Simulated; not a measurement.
# Bi2Te2Se (001): surface energy and levels, part 2 of 2

This session takes Bi2Te2Se and sets out to cut the (001) surface, relax it and get its surface energy and levels.

DFT PBE, scalar-relativistic, plane waves, PAW.

## (5) Relaxing the (001) slab

The input, input.yaml:

```yaml
crystal:
  lattice:
    - [4.3506857628, 0.0, 0.0]
    - [-2.1753428814, 3.7678043944, 0.0]
    - [0.0, 0.0, 32.8806200021]
  atoms:
    - { symbol: Te, position: [0.0, 0.0, 0.2280978887] }
    - { symbol: Bi, position: [0.3333333333, 0.6666666667, 0.2817790087] }
    - { symbol: Se, position: [0.6666666667, 0.3333333333, 0.3384903474] }
    - { symbol: Bi, position: [0.0, 0.0, 0.3952016861] }
    - { symbol: Te, position: [0.3333333333, 0.6666666667, 0.4488828061] }
    - { symbol: Te, position: [0.6666666667, 0.3333333333, 0.5511171939] }
    - { symbol: Bi, position: [0.0, 0.0, 0.6047983139] }
    - { symbol: Se, position: [0.3333333333, 0.6666666667, 0.6615096526] }
    - { symbol: Bi, position: [0.6666666667, 0.3333333333, 0.7182209913] }
    - { symbol: Te, position: [0.0, 0.0, 0.7719021113] }
basis:
  ecutwfc: 420
kpoints:
  mp_grid: { grid: [9, 9, 1] }
hamiltonian:
  xc: pbe
scf:
  occupations: { method: gaussian, width: 0.05 }
output:
  forces: true
  eigenvalues: true
  write_density: true
  write_potential: true
  elf: true
  volumetric_format: npy
relax:
  adjacent_minimum: "off"
  f_tol: 0.02
  max_steps: 60
efield:
  axis: 3
  dipole_correction: true
```

Launch:

```sh
dft run input.yaml --threads 1 --pin off --max-ram 2560MiB --backend cpu --events-out ev --progress --plain --runs-dir out
```

The log of the run:

```text
Warning: RAYON_NUM_THREADS=1 ignored (pool sized by the plan → 1); use --threads N
Engine: dft, x86_64-unknown-linux-gnu
Pseudopotentials: kind: paw
Pseudopotential: Te, paw, valence charge 16, recommended cutoff 420 eV (normal), Te.paw
Pseudopotential: Bi, paw, valence charge 15, recommended cutoff 420 eV (normal), Bi.paw
Pseudopotential: Se, paw, valence charge 16, recommended cutoff 420 eV (normal), Se.paw
Functional definition: PBE
  parameter kappa = 0.804
  parameter beta = 0.06672455060314922
  exchange = pbe_x(kappa = kappa, mu = beta*pi^2/3)
  correlation = pbe_c(beta = beta)
Crystal: 10 atoms, lattice volume = 538.997 Å³
Basis set: ecut = 420 eV, 10591 PW (Γ), exchange–correlation on 60×60×450 points (8 copies of the dense FFT grid, shifted against one another)
Bands: 94, of which v1, the nominal top of the filled ones, is band 78 counted from 1 (77 counted from 0)
Symmetry: 6 space group operations
k-points: 12 of 81 (time reversal used)
Non-local potential: Te, projectors of the file, l = 0: 2, l = 1: 2, l = 2: 2, l = 3: 2
Non-local potential: Bi, projectors of the file, l = 0: 2, l = 1: 2, l = 2: 2, l = 3: 2
Non-local potential: Se, projectors of the file, l = 0: 2, l = 1: 2, l = 2: 3, l = 3: 1
PAW form: soft (Blöchl's): semilocal exchange-correlation on the pseudo side does not see the compensation charge
PAW one-centre angular grid: Te, 590 points (default); XC on 64 Gauss nodes
PAW one-centre angular grid: Bi, 590 points (default); XC on 64 Gauss nodes
PAW one-centre angular grid: Se, 590 points (default); XC on 64 Gauss nodes
Initial density: superposition of atomic densities (neutral atoms: chi_scale 0, normalization atom), corrected by the library's trained network
Initial wavefunctions: pseudopotential atomic-orbital guess
Functional: x = pbe(κ = 0.804, μ = 0.2195149727645171), c = pbe(β = 0.06672455060314922)
SCF iter   1: F=—  HF=-88447.220850 eV  |F-HF|=—  |Δ(HF+E_count)|=         —  Δρ=9.50e-4  dr2=2.25e-2  ethr=1.77e-3  p=0.000 e·Å  D=1.66e-13 V/Å  ΔV_dip=-0.00 eV  dr2_dipole=3.42e-8  V_vac-E_F(+/−)=4.95/4.95 eV  ⟨swp⟩=7.9  Hψ=4839  notcnv=0  defer=19
efield: sawtooth ramp at fractional position 0.9500 (placed from the atoms, in the widest stretch of the axis that holds none; the zero of the levels goes with the place), width 0.1000; the density the first Hamiltonian is built on has a dipole p = 0.000 e·Å; the dipole correction subtracts the counter field D = 1.66e-13 V/Å, which shifts the + side's vacuum level by -0.00 eV against the − side's; the planar-averaged density in the ramp window peaks in size at 1.4e-5 e/Å³
preconditioner: auto → Resta (q_TF=auto, 2.219 Å⁻¹)  ε∞=3.0  [insulator: Δε(μ)=0.733 eV  Ē_g=8.501 eV  σ=0.050 eV  W_gap=1.00  n_scr=112 (ndim 8)  ℏωp=12.0 eV  f_vac=0.371  D(μ)=0.00/eV (n_scr^D=0)  ε∞_Penn≈3.0  vacuum switching on, ρ_ref=5.2e-3 e/Å³]
SCF iter   2: F=—  HF=-88447.222915 eV  |F-HF|=—  |Δ(HF+E_count)|=   2.06e-3  Δρ=7.93e-4  dr2=5.19e-2  ethr=1.44e-5  p=-0.000 e·Å  D=-2.45e-5 V/Å  ΔV_dip=0.00 eV  dr2_dipole=4.42e-7  V_vac-E_F(+/−)=5.10/5.10 eV  ⟨swp⟩=2.3  Hψ=2004  notcnv=0  defer=63
SCF iter   3: F=—  HF=-88447.221178 eV  |F-HF|=—  |Δ(HF+E_count)|=   1.74e-3  Δρ=4.43e-4  dr2=1.58e-2  ethr=1.44e-5  p=0.000 e·Å  D=1.81e-5 V/Å  ΔV_dip=-0.00 eV  dr2_dipole=2.29e-7  V_vac-E_F(+/−)=5.00/5.00 eV  ⟨swp⟩=2.0  Hψ=1252  notcnv=0  defer=63
SCF iter   4: F=—  HF=-88447.221023 eV  |F-HF|=—  |Δ(HF+E_count)|=   1.55e-4  Δρ=2.52e-4  dr2=1.10e-3  ethr=1.01e-5  p=-0.000 e·Å  D=-4.99e-6 V/Å  ΔV_dip=0.00 eV  dr2_dipole=1.68e-8  V_vac-E_F(+/−)=5.03/5.03 eV  ⟨swp⟩=1.4  Hψ=1037  notcnv=0  defer=63
SCF iter   5: F=—  HF=-88447.221456 eV  |F-HF|=—  |Δ(HF+E_count)|=   4.33e-4  Δρ=1.21e-4  dr2=1.11e-4  ethr=7.04e-7  p=0.000 e·Å  D=1.15e-5 V/Å  ΔV_dip=-0.00 eV  dr2_dipole=9.57e-8  V_vac-E_F(+/−)=5.05/5.05 eV  ⟨swp⟩=1.8  Hψ=1203  notcnv=0  defer=60
SCF iter   6: F=—  HF=-88447.221568 eV  |F-HF|=—  |Δ(HF+E_count)|=   1.12e-4  Δρ=4.08e-5  dr2=1.33e-5  ethr=7.12e-8  p=-0.000 e·Å  D=-4.34e-5 V/Å  ΔV_dip=0.00 eV  dr2_dipole=1.38e-6  V_vac-E_F(+/−)=5.06/5.06 eV  ⟨swp⟩=2.0  Hψ=1320  notcnv=0  defer=60
SCF iter   7: F=—  HF=-88447.221584 eV  |F-HF|=—  |Δ(HF+E_count)|=   1.60e-5  Δρ=2.31e-5  dr2=3.95e-5  ethr=6.41e-9  p=0.001 e·Å  D=2.47e-4 V/Å  ΔV_dip=-0.01 eV  dr2_dipole=4.40e-5  V_vac-E_F(+/−)=5.05/5.06 eV  ⟨swp⟩=22.0  Hψ=13043  notcnv=0  recentre
SCF iter   8: F=-88447.221573 eV  HF=-88447.221581 eV  |F-HF|=7.83e-6  |Δ(HF+E_count)|=   2.90e-6  Δρ=1.45e-5  dr2=5.44e-6  ethr=6.41e-9  p=-0.000 e·Å  D=-8.42e-5 V/Å  ΔV_dip=0.00 eV  dr2_dipole=5.13e-6  V_vac-E_F(+/−)=5.06/5.06 eV  ⟨swp⟩=12.2  Hψ=9126  notcnv=0
SCF 1 converged in 8 iterations: F = -88447.221573 eV  dr2 = 5.44e-6
relax step   1: F+E_penalty+E_count = -88447.22157328 eV  Δ(F+E_penalty+E_count) = +0.000e0 eV  max|allowed force component| = 4.387e-2 eV/Å  Δτ_max = 0.0000 Å  (8 SCF iters, dr2 threshold 1.00e-5 eV, accepted)
[... 14 lines left out ...]
relax step   2: F+E_penalty+E_count = -88447.22161338 eV  Δ(F+E_penalty+E_count) = -4.010e-5 eV  max|allowed force component| = 3.879e-2 eV/Å  Δτ_max = 0.0080 Å  (8 SCF iters, accepted)
[... 11 lines left out ...]
relax step   3: F+E_penalty+E_count = -88447.22184458 eV  Δ(F+E_penalty+E_count) = -2.312e-4 eV  max|allowed force component| = 1.437e-3 eV/Å  Δτ_max = 0.0038 Å  (8 SCF iters, accepted)
WARN: The output density's exchange-correlation potential varies sharply where the density is thin. Do not read a vacuum level from v_tot or v_xc, or from such a field of the output density. On a cell that repeats whose density bears no net charge and no dipole along the vacuum's axis use v_es (v_loc + v_h of the components); under efield.dipole_correction with no amplitude use v_es + v_field, which holds any external_charges[].barrier, or the levels of the report's work_function block, which leave it out; under a non-zero efield.amplitude the vacuum is tilted and has no level; on a cell that repeats and bears such a dipole with no correction it is tilted too, and efield.dipole_correction with no amplitude gives each side of its ramp a level where efield: is served; in a cell that repeats whose density bears a net charge (total_charge, or a fill off its count) it is curved and has none; of a slab under crystal.periodic whose density bears no net charge use v_es, which has a level on each side, short of where the two are joined; of another it falls or rises all the way out and has none; of a slab beside external_charges read slab_vacuum_level instead, which it has where they leave it neutral. The grid or the basis barely resolves most such structure, and the values can differ between equally converged runs; as a rule a tighter scf.convergence.dr2_threshold does not remove it. Where the density itself ripples (under the LDA too) a higher basis.ecutwfc lessens it. The files hold the spikes' plane waves up to the density's cutoff. Files: v_tot_of_output_density and the like, and their columns of v_z.tsv (output.write_potential); v_xc_of_output_density and the like, and their columns of v_comp_z.tsv (output.write_potential_components). Measured: with its Gaussian average of σ = 0.25 Å subtracted twice, the exchange-correlation potential is over 0.1 eV at 4 of the grid points where the equally averaged density (valence and model cores) is under 1e-3 e/Å³, and 0.121 eV at the most among them, at an averaged density of 7.6e-9 e/Å³. See output.write_potential in the manual, Limitations
SCF converged after 8 iterations
Free energy (F): -88447.221845 eV
Harris-Foulkes:  -88447.221845 eV  (|F-HF|=7.68e-9)
Internal energy: -88447.221845 eV  (E = F + TS)
E sigma→0 (E₀):  -88447.221845 eV
Fermi energy:    3.302394 eV
Dipole field:    D = 0.000083 V/Å  (p = 0.000246 e·Å, saw-weighted, corrected)
Work function:   Φ+ = 5.0533 eV   Φ− = 5.0560 eV
Levels:          The Fermi level and band energies are counted from a zero that moves with the ramp; work functions are not
--- Per-component energies (eV) ---
  E_band       = -3095.651813
  E_kinetic    = 2158.683673
  E_local      = -121491.755647  (includes V_loc(G=0)·N_el)
  E_nonlocal   = -186.841165
  E_hartree    = 59919.000428
  E_xc         = -1310.275227
  E_vxc        = -1188.187741  (∫ρ·V_xc dr)
  E_paw        = -65122.866342  (= ΣΔE_a)
  E_vpaw       = -2225.543660  (= ΣTr[D̂ρ^β])
  E_aug_tail   = -0.003609  (compensation charges beyond the density's cutoff)
  E_efield     = 0.000000  (sawtooth field / dipole correction)
  E_vefield    = 0.000000  (∫n·V_field dr)
  E_ewald      = 37586.836044
  E_smearing   = -0.000000  (= −TS)
  E_closure    = 0.000000  (closes the sum)
  Σ components = -88447.221845   (vs F -88447.221845, Δ=0.00e0)
--- Forces (eV/Å), atoms counted from 1 ---
  atom   1  Te    -0.00000000    -0.00000000     0.00034952
  atom   2  Bi     0.00000000    -0.00000000    -0.00013077
  atom   3  Se    -0.00000000    -0.00000000    -0.00066533
  atom   4  Bi    -0.00000000     0.00000000    -0.00038426
  atom   5  Te     0.00000000     0.00000000     0.00038777
  atom   6  Te    -0.00000000    -0.00000000    -0.00000013
  atom   7  Bi     0.00000000    -0.00000000    -0.00041423
  atom   8  Se     0.00000000     0.00000000     0.00143768
  atom   9  Bi     0.00000000     0.00000000    -0.00056186
  atom  10  Te     0.00000000     0.00000000    -0.00001400
  max |Σ_I F_I| component: 4.40e-6 eV/Å
--- Band table (eV; the first three rows and the last of 12) ---
  k-point 0: bands = ["-43.8063", "-43.8060", "-43.8033", "-43.8033", "-43.8030", "-43.8030", "-43.7897", "-43.7897", "-43.7894", "-43.7894", "-33.0258", "-33.0258", "-33.0256", "-33.0256", "-33.0186", "-33.0186", "-33.0181", "-33.0181", "-33.0149", "-33.0147", "-33.0084", "-33.0084", "-33.0078", "-33.0078", "-32.9939", "-32.9939", "-32.9934", "-32.9934", "-32.9873", "-32.9868", "-19.6939", "-19.6939", "-19.6935", "-19.6935", "-19.6846", "-19.6841", "-19.6819", "-19.6819", "-19.6818", "-19.6818", "-19.6798", "-19.6798", "-19.6795", "-19.6795", "-19.6732", "-19.6732", "-19.6681", "-19.6681", "-19.6681", "-19.6681", "-10.2096", "-10.2029", "-9.1329", "-9.0901", "-8.2150", "-8.1478", "-5.7042", "-5.5387", "-4.9712", "-4.8320", "1.1135", "1.4227", "1.4983", "1.4983", "1.5004", "1.5004", "1.7121", "2.1900", "2.1900", "2.2025", "2.2309", "2.2309", "2.3428", "2.4877", "2.4877", "2.5413", "2.5413", "2.9368", "3.6680", "3.8788", "4.5966", "4.5966", "4.6750", "4.6750", "5.2606", "5.3153", "5.5801", "5.5801", "5.6608", "5.6608", "7.8104", "7.9211", "8.9382", "9.1646"]
[... 3 lines left out ...]
--- Relaxed structure (3 steps of the walk, 3 accepted, 0 SCFs on fresh bases) ---
  F+E_penalty+E_count = -88447.22184458 eV   max|allowed force component| = 1.437e-3 eV/Å
  atoms:
    - { symbol: Te, position: [5.199425732203967e-21, 1.6970327400252624e-33, 0.22811647890259196] }
    - { symbol: Bi, position: [0.33333333333333326, 0.6666666666666665, 0.28160748194860996] }
    - { symbol: Se, position: [0.6666666666666665, 0.33333333333333326, 0.3384156933530686] }
    - { symbol: Bi, position: [-2.0850854241167957e-20, -1.6765865624345966e-33, 0.39512713525063253] }
    - { symbol: Te, position: [0.33333333333333326, 0.6666666666666665, 0.448846646596584] }
    - { symbol: Te, position: [0.6666666666666665, 0.33333333333333326, 0.5511530397809575] }
    - { symbol: Bi, position: [2.149305953143819e-20, 1.5607248894208235e-33, 0.6048751609118798] }
    - { symbol: Se, position: [0.33333333333333326, 0.6666666666666665, 0.6615809435288537] }
    - { symbol: Bi, position: [0.6666666666666665, 0.33333333333333326, 0.7183943993877088] }
    - { symbol: Te, position: [-5.3394809871558e-21, -1.846971375690145e-33, 0.7718830203391133] }
```

Run time: 3.5 min. Hardware: 1 thread of Intel Xeon at 2.70GHz, shared host; peak memory 0.99 GiB.

Step by step:

```csv
step,energy from step 1 (eV/cell),largest force component (eV/Å)
1,0.0000,0.0439
2,0.0000,0.0388
3,-0.0003,0.0014
```

Step 1 is the start.

This gives gap on the mesh 0.73 eV; ionisation potential 5.42 eV; electron affinity 4.69 eV.

Plane-averaged electrostatic potential energy of an electron across the slab, counted from the valence-band top:

z (Å), V (eV) and a bar:
```
     1.75       5.42 ##############################
     2.34       5.42 ##############################
     2.92       5.42 ##############################
     3.51       5.42 ##############################
     4.09       5.42 ##############################
     4.68       5.41 ##############################
     5.26       5.34 ##############################
     5.85       4.99 #############################
     6.43       3.16 ##########################
     7.31       1.62 #######################
     7.89      -0.66 ###################
     8.48      -3.26 ##############
     9.06      -9.83 #
     9.64      -7.46 ######
    10.23      -0.48 ###################
    10.81      -0.70 ##################
    11.40      -0.69 ##################
    11.98      -0.46 ###################
    12.57      -6.87 #######
    13.15     -10.07 #
    13.74      -3.44 #############
    14.32      -1.04 ##################
    14.91       1.83 #######################
    15.49       0.46 #####################
    16.07       4.21 ############################
    16.95       3.69 ###########################
    17.54       0.01 ####################
    18.12       2.04 ########################
    18.71      -2.06 ################
    19.29      -4.95 ##########
    19.87     -10.51 
    20.46      -4.51 ###########
    21.04      -0.59 ###################
    21.63      -0.65 ###################
    22.21      -0.74 ##################
    22.80      -1.18 ##################
    23.38      -9.27 ##
    23.97      -8.41 ####
    24.55      -2.82 ##############
    25.14       0.68 #####################
    25.72       0.80 #####################
    26.60       3.94 ###########################
    27.18       5.13 #############################
    27.77       5.36 ##############################
    28.35       5.41 ##############################
    28.93       5.42 ##############################
    29.52       5.42 ##############################
    30.10       5.42 ##############################
    30.69       5.42 ##############################
    31.27       5.42 ##############################
```

Density in a lattice plane of the grid's cell (edges 4.35 and 32.88 Å, at 0.333 of the third edge), which holds Se and Te and Bi.

Ten even steps from ' ' (0.00 e/Å³) to '@' (15.93 e/Å³):
```
            
            
            
            
            
        ::  
            
            
      ..@@..
            
            
            
        ##  
            
            
            
            
            
            
            
```
Columns run along the first of these edges and rows up along the second, over one cell in 6 and 20 even steps from the bottom left corner. Atoms in the plane (fractional): Se at (0.67, 0.34), Te at (0.67, 0.55), Bi at (0.67, 0.72).

ELF in the same plane.

Ten even steps from ' ' (0.00) to '@' (0.79):
```
            
            
            
**%%**..  ..
**##++--====
::..::++--++
++##++..  ..
--==--==++==
##..##==..==
      --**--
##%%##::  ..
--==--      
++  ++@@++@@
::--::++%%++
**##++..  ..
**%%**..  ..
            
            
            
            
```
Columns run along the first of these edges and rows up along the second, over one cell in 6 and 20 even steps from the bottom left corner. Atoms in the plane (fractional): Se at (0.67, 0.34), Te at (0.67, 0.55), Bi at (0.67, 0.72).

Both are smooth fields of the valence electrons: close to the nuclei they are not physical.

The highest ELF values outside the cores: 0.81 beside Te, off the lines to its neighbours, 1.5 Å from Te; 0.80 in the shell around Se, 0.8 Å from Se; 0.68 on the Te–Bi line, 1.3 Å from Te.

## (6) Surface energy and levels of (001)

γ = (E_slab − N E_bulk) / (2A); here N = 10 and A = 16.39 Å².

|  | as cut | relaxed |
| --- | --- | --- |
| surface energy, mean of both faces | 0.01 J/m² | 0.01 J/m² |
| gap of the slab on the mesh | 0.73 eV | 0.73 eV |
| dipole along +c (e·Å/cell) | 0.000 | 0.000 |

Spacings of the planes, from the bottom up:

```tsv
plane	atoms	spacing to the next, as cut (Å)	relaxed (Å)	change (%)	rumpling (Å)
1	Te	1.765	1.759	-0.4	0.000
2	Bi	1.865	1.868	+0.2	0.000
3	Se	1.865	1.865	0.0	0.000
4	Bi	1.765	1.766	+0.1	0.000
5	Te	3.362	3.364	+0.1	0.000
6	Te	1.765	1.766	+0.1	0.000
7	Bi	1.865	1.865	0.0	0.000
8	Se	1.865	1.868	+0.2	0.000
9	Bi	1.765	1.759	-0.4	0.000
10	Te				0.000
```

## (7) Summary of results

What follows sums up all 2 parts.

| quantity | value |
| --- | --- |
| surface energy, (001), cut with Te on top | 0.01 J/m² |

What this shows: The outermost spacing of (001) contracts by 0.4 %, and relaxation gains 0.000 J/m² a face. The cut goes through weak bonds, and this functional has no dispersion term. Spin-orbit coupling is left out, which matters for the bands of Bi, Te.
